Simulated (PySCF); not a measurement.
# O3Si3: levels of theory, part 4 of 4

The task, for O3Si3: compare levels of theory; the runs are relaxation and vibrations and intensities.

PySCF 2.14.0; relaxation, pbe, def2-tzvp, and further levels as typed in the inputs. Earlier steps stand in the parts before.

## (5) Vibrations and intensities: vibrations and intensities, b3lyp, def2-tzvp

It takes the final geometry of step 4.

The input, run.py:

```python
from pyscf import gto, dft
from pyscf.hessian import thermo
import numpy as np
mol = gto.M(atom="mol.xyz", basis="def2-tzvp", charge=1, spin=1, verbose=4)
mf = dft.UKS(mol, xc="b3lyp").density_fit().run(conv_tol=1e-9)
for i in range(6):  # look for a lower solution of the same spin
    mo, _, ok, _ = mf.stability(return_status=True)
    if ok: break
    mf.kernel(mf.make_rdm1(mo, mf.mo_occ))
print(f"converged SCF energy = {mf.e_tot:.10f}, stable: {ok}")
mol.verbose = 0; x = mol.atom_coords(); n = x.size; h = np.zeros((n, n + 3))
def point(d):
    m = mol.set_geom_(x + d.reshape(-1, 3), unit="Bohr", inplace=False); s = dft.UKS(m, xc="b3lyp").density_fit()
    s.grids.level = 4
    s.run(mf.make_rdm1(), conv_tol=1e-10); g = s.nuc_grad_method(); g.grid_response = True
    return np.append(g.kernel(), s.dip_moment(unit="AU", verbose=0))
for k in range(n): d = np.zeros(n); d[k] = 0.01; h[k] = (point(d) - point(-d)) / 0.02
H = (h[:, :n] + h[:, :n].T) / 2
f = thermo.harmonic_analysis(mol, H.reshape(mol.natm, 3, mol.natm, 3).transpose(0, 2, 1, 3))
print("harmonic vibrations: frequency (1/cm), infrared intensity (km/mol)")
for w, q in zip(f["freq_wavenumber"], f["norm_mode"]): t = q.ravel() @ h[:, n:]; print(f"  {w.real - w.imag:9.2f} {974.88 * t @ t:9.2f}")
```

Launch:

```sh
> python run.py
```

The log of the run:

```text
[INPUT] num. atoms = 6
[INPUT] num. electrons = 65
[INPUT] charge = 1
[INPUT] spin (= nelec alpha-beta = 2S) = 1
[INPUT] symmetry False subgroup None
[INPUT] Mole.unit = angstrom
[INPUT] Symbol           X                Y                Z      unit          X                Y                Z       unit  Magmom
[INPUT]  1 Si     0.658561970000  -1.924308000000  -0.146928310000 AA    1.244501759354  -3.636415099310  -0.277654265845 Bohr   0.0
[INPUT]  2 O      0.080636040000  -0.713368570000  -1.229988230000 AA    0.152380031369  -1.348071223173  -2.324340891139 Bohr   0.0
[INPUT]  3 Si     0.243984580000   0.457169470000  -0.072099220000 AA    0.461064034817   0.863925090813  -0.136247779595 Bohr   0.0
[INPUT]  4 O      0.844283930000  -0.650266840000   1.000468740000 AA    1.595465399071  -1.228826235486   1.890611914789 Bohr   0.0
[INPUT]  5 O      1.535533640000   1.547329350000  -0.542544190000 AA    2.901738034656   2.924028696001  -1.025259929574 Bohr   0.0
[INPUT]  6 Si     2.561836250000   2.653854910000  -0.914694570000 AA    4.841168888483   5.015058954232  -1.728522224927 Bohr   0.0

nuclear repulsion = 390.772032099762
number of shells = 72
number of NR pGTOs = 327
number of NR cGTOs = 204
basis = def2-tzvp
ecp = {}

******** <class 'pyscf.df.df_jk.DFUKS'> ********
method = DFUKS
initial guess = minao
damping factor = 0
level_shift factor = 0
DIIS = <class 'pyscf.scf.diis.CDIIS'>
diis_start_cycle = 1
diis_space = 8
diis_damp = 0
SCF conv_tol = 1e-09
SCF conv_tol_grad = None
SCF max_cycles = 50
direct_scf = False
number electrons alpha = 33  beta = 32
XC library pyscf.dft.libxc version 7.0.0
    S. Lehtola, C. Steigemann, M. J.T. Oliveira, and M. A.L. Marques.,  SoftwareX 7, 1–5 (2018)
XC functionals = b3lyp
    P. J. Stephens, F. J. Devlin, C. F. Chabalowski, and M. J. Frisch.,  J. Phys. Chem. 98, 11623 (1994)
radial grids:
    Treutler-Ahlrichs [JCP 102, 346 (1995); DOI:10.1063/1.469408] (M4) radial grids

becke partition: Becke, JCP 88, 2547 (1988); DOI:10.1063/1.454033
pruning grids: <function nwchem_prune at 0x72647b781c60>
grids dens level: 3
symmetrized grids: False
atomic radii adjust function: <function treutler_atomic_radii_adjust at 0x72647b782980>
small_rho_cutoff = 0
Set gradient conv threshold to 3.16228e-05
tot grids = 99792
******** <class 'pyscf.df.df.DF'> ********
auxbasis = def2-tzvp-jkfit
init E= -1095.18299092262
[... the frontier-level lines of each cycle are left out ...]


cycle= 1 E= -1093.82571878835  delta_E= 1.36  |g|= 1.01  |ddm|= 1.76
cycle= 2 E= -1087.55112472425  delta_E= 6.27  |g|= 2.89  |ddm|= 2.15
cycle= 3 E= -1093.87587198978  delta_E= -6.32  |g|= 0.764  |ddm|= 2.04
cycle= 4 E= -1094.16897714678  delta_E= -0.293  |g|= 0.222  |ddm|= 0.682
cycle= 5 E= -1094.18875294104  delta_E= -0.0198  |g|= 0.179  |ddm|= 0.367
cycle= 6 E= -1094.2004951984  delta_E= -0.0117  |g|= 0.0309  |ddm|= 0.134
cycle= 7 E= -1094.200913275  delta_E= -0.000418  |g|= 0.0128  |ddm|= 0.0463
cycle= 8 E= -1094.20101370747  delta_E= -0.0001  |g|= 0.00257  |ddm|= 0.018
cycle= 9 E= -1094.20102219178  delta_E= -8.48e-06  |g|= 0.000885  |ddm|= 0.00565
cycle= 10 E= -1094.20102355636  delta_E= -1.36e-06  |g|= 0.000359  |ddm|= 0.00235
cycle= 11 E= -1094.2010238137  delta_E= -2.57e-07  |g|= 0.000273  |ddm|= 0.00102
cycle= 12 E= -1094.20102387662  delta_E= -6.29e-08  |g|= 0.000173  |ddm|= 0.000365
cycle= 13 E= -1094.2010239264  delta_E= -4.98e-08  |g|= 5.69e-05  |ddm|= 0.000438
cycle= 14 E= -1094.2010239419  delta_E= -1.55e-08  |g|= 2.33e-05  |ddm|= 0.000313
cycle= 15 E= -1094.20102394463  delta_E= -2.73e-09  |g|= 1.28e-05  |ddm|= 0.00015
cycle= 16 E= -1094.20102394488  delta_E= -2.49e-10  |g|= 8.45e-06  |ddm|= 2.94e-05
Extra cycle  E= -1094.20102394489  delta_E= -9.55e-12  |g|= 1.48e-05  |ddm|= 1.76e-05
converged SCF energy = -1094.20102394489  <S^2> = 0.75432734  2S+1 = 2.0043227
uhf_internal: lowest eigs of H = [0.12881097 0.14136642 0.1597874 ]
<class 'pyscf.df.df_jk.DFUKS'> wavefunction is stable in the internal stability analysis
converged SCF energy = -1094.2010239449, stable: True
harmonic vibrations: frequency (1/cm), infrared intensity (km/mol)
      80.62      6.36
      82.81      5.20
     197.36      2.52
     247.68      3.42
     322.98     10.89
     481.79     63.44
     575.14     34.23
     593.06      1.90
     715.14    206.62
     844.52    122.11
     893.32     31.09
    1135.63    359.43
```

It took 19 min on 2 threads of Intel Xeon Platinum 8488C (Sapphire Rapids), shared host.

Harmonic frequencies from the force constants, with isotope-averaged masses (PySCF's default) and rigid motions projected out (i: imaginary):

| mode | cm⁻¹ | IR (km/mol) |
| --- | --- | --- |
| 1 | 81 | 6.4 |
| 2 | 83 | 5.2 |
| 3 | 197 | 2.5 |
| 4 | 248 | 3.4 |
| 5 | 323 | 10.9 |
| 6 | 482 | 63.4 |
| 7 | 575 | 34.2 |
| 8 | 593 | 1.9 |
| 9 | 715 | 206.6 |
| 10 | 845 | 122.1 |
| 11 | 893 | 31.1 |
| 12 | 1136 | 359.4 |

## (6) Results

The summary covers parts 1 to 4.

```
                     quantity            value
harmonic frequencies (step 3)  76 to 1051 cm⁻¹
   zero-point energy (step 3)         0.362 eV
harmonic frequencies (step 5)  81 to 1136 cm⁻¹
   zero-point energy (step 5)         0.382 eV
```

In words: In step 3 all modes are real: a minimum. In step 5 all modes are real: a minimum.
